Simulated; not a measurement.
# KAlO3 (Pm-3m): single point with PBE0

Aim: the single point of KAlO3 with PBE0.

Program: an electronic-structure code. These are calculated values, not measurements. Logs are shortened: lines on timing, memory, paths and dates and some standing lists are left out, and cuts for length are marked.

### Step 1. Starting point

It takes space group Pm-3m (No. 221, cubic). Conventional cell: a = 3.867 Å, b = 3.867 Å, c = 3.867 Å, α = 90.00°, β = 90.00°, γ = 90.00°. Around K (site symmetry m-3m) lie 12 O at 2.73 Å. Around Al (site symmetry m-3m) lie 6 O at 1.93 Å. O (site symmetry 4/mmm) has 2 Al at 1.93 Å as nearest neighbours.

The cell comes from a database or a generator and needn't be the stable form of this composition.

### Step 2. Single point, PBE0

input

```
crystal:
  lattice:
    - [3.867014, 0.0, 0.0]
    - [0.0, 3.867014, 0.0]
    - [0.0, 0.0, 3.867014]
  atoms:
    - { symbol: K, position: [0.0, 0.0, 0.0] }
    - { symbol: Al, position: [0.5, 0.5, 0.5] }
    - { symbol: O, position: [0.0, 0.5, 0.5] }
    - { symbol: O, position: [0.5, 0.0, 0.5] }
    - { symbol: O, position: [0.5, 0.5, 0.0] }
hamiltonian:
  xc: pbe0
  pseudopotentials: { kind: paw }
kpoints:
  mp_grid: { grid: [6, 6, 6] }
scf:
  occupations: { method: fermi_dirac, width: 0.05 }
output:
  forces: true
  stress: true
  eigenvalues: true
  write_density: true
  write_potential: true
  elf: true
  volumetric_format: npy
```

Potentials or basis: built-in PAW.

What it wrote:

```text
Warning: output.stress: scf.convergence.dr2_threshold = 1e-7 eV (the SCF's general default) is looser than the 5e-10 eV advised for a printed stress (1e-10 eV for each atom of the cell: 5). What an SCF threshold leaves in a stress goes as its square root, and in the free energy as the threshold itself, and one threshold admits the most on a small cell: of the crystals measured, under no hybrid functional and no lock of the moments, on runs that ended without the residual-converged pass, on stresses that held no estimate of that error, the worst erred by over 100 MPa in a component at 1e-7 eV an atom and by under 5 at 1e-10. Set scf.convergence.dr2_threshold to 5e-10 eV or tighter. The threshold is an SCF's pass mark: one that does not reach it within its budget of iterations ends unconverged, or closes short of it on a stop that the run arms, and scf.convergence.dr2_threshold's page says what that costs each kind of run
Warning: output.stress: scf.exx.energy_threshold = 1e-6 eV is looser than the 5e-8 eV advised for a stress under a hybrid functional (1e-8 eV for each atom of the cell: 5). Every SCF of the exchange loop can meet its threshold on dr2 while the loop round them stops early: no threshold on dr2 bounds what that leaves in the stress. Set scf.exx.energy_threshold to 5e-8 eV or tighter. The threshold is the loop's pass mark: a loop that does not reach it within its budget of cycles ends unconverged, and scf.exx.energy_threshold's page has the law
GPUs: using 1 of 1 available (devices: 1).
Engine: dft, x86_64-unknown-linux-gnu
Pseudopotentials: kind: paw
Pseudopotential: K, paw, valence charge 9, recommended cutoff 420 eV (normal), K.paw
Pseudopotential: Al, paw, valence charge 3, recommended cutoff 420 eV (normal), Al.paw
Pseudopotential: O, paw, valence charge 6, recommended cutoff 420 eV (normal), O.paw
Functional definition: PBE0
  parameter a = 0.25
  parameter kappa = 0.804
  parameter beta = 0.06672455060314922
  exchange = (1 - a)*pbe_x(kappa = kappa, mu = beta*pi^2/3) + a*exact_x
  correlation = pbe_c(beta = beta)
device memory: the entry about to start is reckoned to put 0.6 GiB on a device that reports 25.1 GiB free (of which the cap on the GPU budget leaves the run 18.0 GiB)
GPU FFT provider: cuFFT
GPU libraries: cuBLAS 13.8.2, cuFFT 12.4.0, cuSOLVER 12.3.4
Crystal: 5 atoms, lattice volume = 57.827 Å³
Basis set: ecut = 420 eV, 1141 PW (Γ), exchange–correlation on 54×54×54 points (8 copies of the dense FFT grid, shifted against one another)
Bands: 20, of which v1, the nominal top of the filled ones, is band 15 counted from 1 (14 counted from 0)
Symmetry: 48 space group operations
Space group: Pm-3m (ITA 221), of the structure as read, at distance tolerance 3.9e-5 Å
k-points: 20 of 216
Non-local potential: K, projectors of the file, l = 0: 3, l = 1: 2, l = 2: 2
Non-local potential: Al, projectors of the file, l = 0: 2, l = 1: 2, l = 2: 1
Non-local potential: O, projectors of the file, l = 0: 2, l = 1: 2, l = 2: 1
PAW form: soft (Blöchl's): semilocal exchange-correlation on the pseudo side does not see the compensation charge
PAW frozen core: K, regenerated for the run's functional, and the local potential with it (the file was generated under x = pbe(κ = 0.804, μ = 0.2195149727645171), c = pbe(β = 0.06672455060314922))
PAW frozen core: Al, regenerated for the run's functional, and the local potential with it (the file was generated under x = pbe(κ = 0.804, μ = 0.2195149727645171), c = pbe(β = 0.06672455060314922))
PAW frozen core: O, regenerated for the run's functional, and the local potential with it (the file was generated under x = pbe(κ = 0.804, μ = 0.2195149727645171), c = pbe(β = 0.06672455060314922))
PAW one-centre angular grid: K, 110 points (default); XC on 64 Gauss nodes
PAW one-centre angular grid: Al, 110 points (default); XC on 64 Gauss nodes
PAW one-centre angular grid: O, 110 points (default); XC on 64 Gauss nodes
[... 222 lines left out ...]
preconditioner: auto → none  [insulator: Δε(μ)=0.203 eV  Ē_g=18.139 eV  σ=0.050 eV  W_gap=0.69  n_scr=18 (ndim 8)  ℏωp=25.8 eV  f_vac=0.000  D(μ)=1.04/eV (n_scr^D=6)]
SCF iter   2: F=-3777.530877 eV  HF=-3777.530877 eV  |F-HF|=6.14e-11  |Δ(HF+E_count)|=   6.97e-9  Δρ=9.41e-7  dr2=9.34e-10  ethr=1.00e-12  ⟨swp⟩=2.8  Hψ=752  notcnv=0
SCF 14 converged in 2 iterations: F = -3777.530877 eV  dr2 = 9.34e-10
  Residual-converged pass: ⟨swp⟩=2.0  Hψ=660  notcnv=0  max |occ|·‖R‖ = 2.3e-6 eV (tolerance 2.4e-6 eV)  dr2=9.31e-10  dr2_onsite=2.26e-11  max |Δocc| = 1.7e-13
hybrid outer 13: dexx = +1.100e-8 eV, tail = 3.15e-9 eV, Δε = 1.12e-4 eV (about 6.93e-5 eV left of the loop's levels), ΔF = 4.38e-27 eV/Å (tail 2.71e-27)
hybrid SCF converged: 13 outer / 73 inner (+8 warm-up), last move |dexx| = 1.10e-8 eV, tail = 3.15e-9 eV
Stability not checked: this state was not tested for a lower state beside it, because the functional holds exact exchange (a hybrid, or Hartree-Fock), whose exchange loop this test does not read (fock_operator; see scf.lower_state_search)
Free energy (F): -3777.530877 eV
Frozen-core exchange: fock
Harris-Foulkes:  -3777.530877 eV  (|F-HF|=6.14e-11)
Internal energy: -3777.522207 eV  (E = F + TS)
E sigma→0 (E₀):  -3777.526542 eV
Entropy (-TS):   -0.008670 eV (-1.734 meV/atom)
Fermi energy:    4.169817 eV
--- Per-component energies (eV) ---
  E_band       = -149.490669
  E_kinetic    = 805.571437
  E_local      = -1354.539522  (includes V_loc(G=0)·N_el)
  E_nonlocal   = 162.735239
  E_hartree    = 458.048441
  E_xc         = -305.879048
  E_vxc        = -367.806256  (∫ρ·V_xc dr)
  E_exx        = -96.108046  (= α·E_x^exact, valence–valence)
  E_paw        = -1715.555911  (= ΣΔE_a)
  E_vpaw       = -119.339329  (= ΣTr[D̂ρ^β])
  E_aug_tail   = 0.007066  (compensation charges beyond the density's cutoff)
  E_ewald      = -1731.547859
  E_core_change = -0.254004  (= ΣΔE_core)
  E_smearing   = -0.008670  (= −TS)
  E_closure    = -0.000000  (closes the sum)
  Σ components = -3777.530877   (vs F -3777.530877, Δ=-4.55e-13)
--- Forces (eV/Å), atoms counted from 1 ---
  atom   1  K      0.00000000    -0.00000000     0.00000000
  atom   2  Al    -0.00000000    -0.00000000     0.00000000
  atom   3  O     -0.00000000     0.00000000     0.00000000
  atom   4  O      0.00000000     0.00000000    -0.00000000
  atom   5  O      0.00000000    -0.00000000    -0.00000000
  max |Σ_I F_I| component: 5.09e-28 eV/Å
--- Stress (GPa, compression-positive) ---
       -5.550747       0.000000       0.000000
        0.000000      -5.550747       0.000000
        0.000000       0.000000      -5.550747
  P = ⅓ Tr σ = -5.5507 GPa (-55.507 kbar)
--- Band table (eV; the first three rows and the last of 20) ---
  k-point 0: bands = ["-24.5778", "-15.5373", "-13.5841", "-13.5841", "-6.8243", "-6.8243", "-6.8243", "-0.5193", "-0.5193", "-0.5193", "3.2993", "3.2993", "3.2993", "3.7661", "3.7661", "3.7661", "12.8750", "15.2596", "15.2596", "16.1402"]
  k-point 1: bands = ["-24.5672", "-15.4666", "-13.7261", "-13.5766", "-6.7945", "-6.7945", "-6.7485", "-0.4824", "-0.4824", "-0.4655", "3.1842", "3.1842", "3.2004", "3.3290", "3.6656", "3.6656", "13.4872", "15.6586", "15.6734", "16.6317"]
  k-point 2: bands = ["-24.5460", "-15.2887", "-14.0385", "-13.5628", "-6.7334", "-6.7334", "-6.6127", "-0.4076", "-0.4076", "-0.2552", "2.4498", "2.9751", "2.9751", "3.0284", "3.4640", "3.4640", "14.8614", "16.5051", "16.5232", "17.8401"]
  k-point 19: bands = ["-24.4792", "-14.2002", "-14.2002", "-14.2002", "-7.1216", "-7.1216", "-7.1216", "-3.5499", "1.3438", "1.3438", "1.3438", "2.1832", "2.1832", "5.6223", "5.6223", "5.6223", "15.7293", "15.7293", "15.7293", "19.2203"]
```

rho_z.tsv:

```text
# z_ang	rho[e/angstrom^3]
# format = dft-planar-average/11
# lattice	3.867014000	0.000000000	0.000000000
# lattice	0.000000000	3.867014000	0.000000000
# lattice	0.000000000	0.000000000	3.867014000
# sites	5
# site	19	0.000000000	0.000000000	0.000000000
# site	13	1.933507000	1.933507000	1.933507000
# site	8	0.000000000	1.933507000	1.933507000
# site	8	1.933507000	0.000000000	1.933507000
# site	8	1.933507000	1.933507000	0.000000000
0.000000	9.167939e-1
0.143223	8.730888e-1
0.286445	7.464649e-1
0.429668	5.683796e-1
0.572891	3.962088e-1
0.716114	2.700933e-1
0.859336	1.983771e-1
1.002559	1.768403e-1
1.145782	2.020923e-1
1.289005	2.780769e-1
1.432227	4.195646e-1
1.575450	6.228214e-1
1.718673	8.309366e-1
1.861896	9.623627e-1
2.005118	9.623627e-1
2.148341	8.309366e-1
2.291564	6.228214e-1
2.434787	4.195646e-1
2.578009	2.780769e-1
2.721232	2.020923e-1
2.864455	1.768403e-1
3.007678	1.983771e-1
3.150900	2.700933e-1
3.294123	3.962088e-1
3.437346	5.683796e-1
3.580569	7.464649e-1
3.723791	8.730888e-1
```

v_z.tsv:

```text
# z_ang	v_es[eV]	v_tot[eV]
# format = dft-planar-average/11
# xc	pbe0
# density_cutoff_ev	1680
# datasets	K=:simpson_from_first_knot:soft:fock:shift=0	Al=:simpson_from_first_knot:soft:fock:shift=0	O=:simpson_from_first_knot:soft:fock:shift=0
# lattice	3.867014000	0.000000000	0.000000000
# lattice	0.000000000	3.867014000	0.000000000
# lattice	0.000000000	0.000000000	3.867014000
# sites	5
# site	19	0.000000000	0.000000000	0.000000000
# site	13	1.933507000	1.933507000	1.933507000
# site	8	0.000000000	1.933507000	1.933507000
# site	8	1.933507000	0.000000000	1.933507000
# site	8	1.933507000	1.933507000	0.000000000
0.000000	-6.851510e-1	-9.979472e0
0.143223	-1.969760e-1	-9.378973e0
0.286445	1.209353e0	-7.617945e0
0.429668	3.182608e0	-5.125765e0
0.572891	5.458668e0	-2.233688e0
0.716114	7.275890e0	1.288964e-1
0.859336	8.096760e0	1.307890e0
1.002559	8.061762e0	1.346680e0
1.145782	7.400942e0	3.826676e-1
1.289005	5.812028e0	-1.717187e0
1.432227	3.278604e0	-5.030421e0
1.575450	9.606602e-1	-8.238326e0
1.718673	-8.112524e-1	-1.063863e1
1.861896	-1.814798e0	-1.196651e1
2.005118	-1.814798e0	-1.196651e1
2.148341	-8.112524e-1	-1.063863e1
2.291564	9.606602e-1	-8.238326e0
2.434787	3.278604e0	-5.030421e0
2.578009	5.812028e0	-1.717187e0
2.721232	7.400942e0	3.826676e-1
2.864455	8.061762e0	1.346680e0
3.007678	8.096760e0	1.307890e0
3.150900	7.275890e0	1.288964e-1
3.294123	5.458668e0	-2.233688e0
3.437346	3.182608e0	-5.125765e0
3.580569	1.209353e0	-7.617945e0
3.723791	-1.969760e-1	-9.378973e0
```

Run time: 50 s. Hardware: 1 × NVIDIA H100 80GB HBM3 with 2 threads of AMD EPYC 7R13 (Zen 3), shared host; peak memory 2.6 GiB.

Results:

- Free energy: -3777.5309 eV
- Pressure: -5.6 GPa
- Band gap on the k mesh: none (metal or under the smearing width)

Caveat: the pressure holds a Pulay correction of +0.5 GPa for the finite cutoff; the PAW data sets come from PBE, with cores solved anew for the run's functional, which leaves a small shift of forces and pressure; the thresholds are loose for stress.
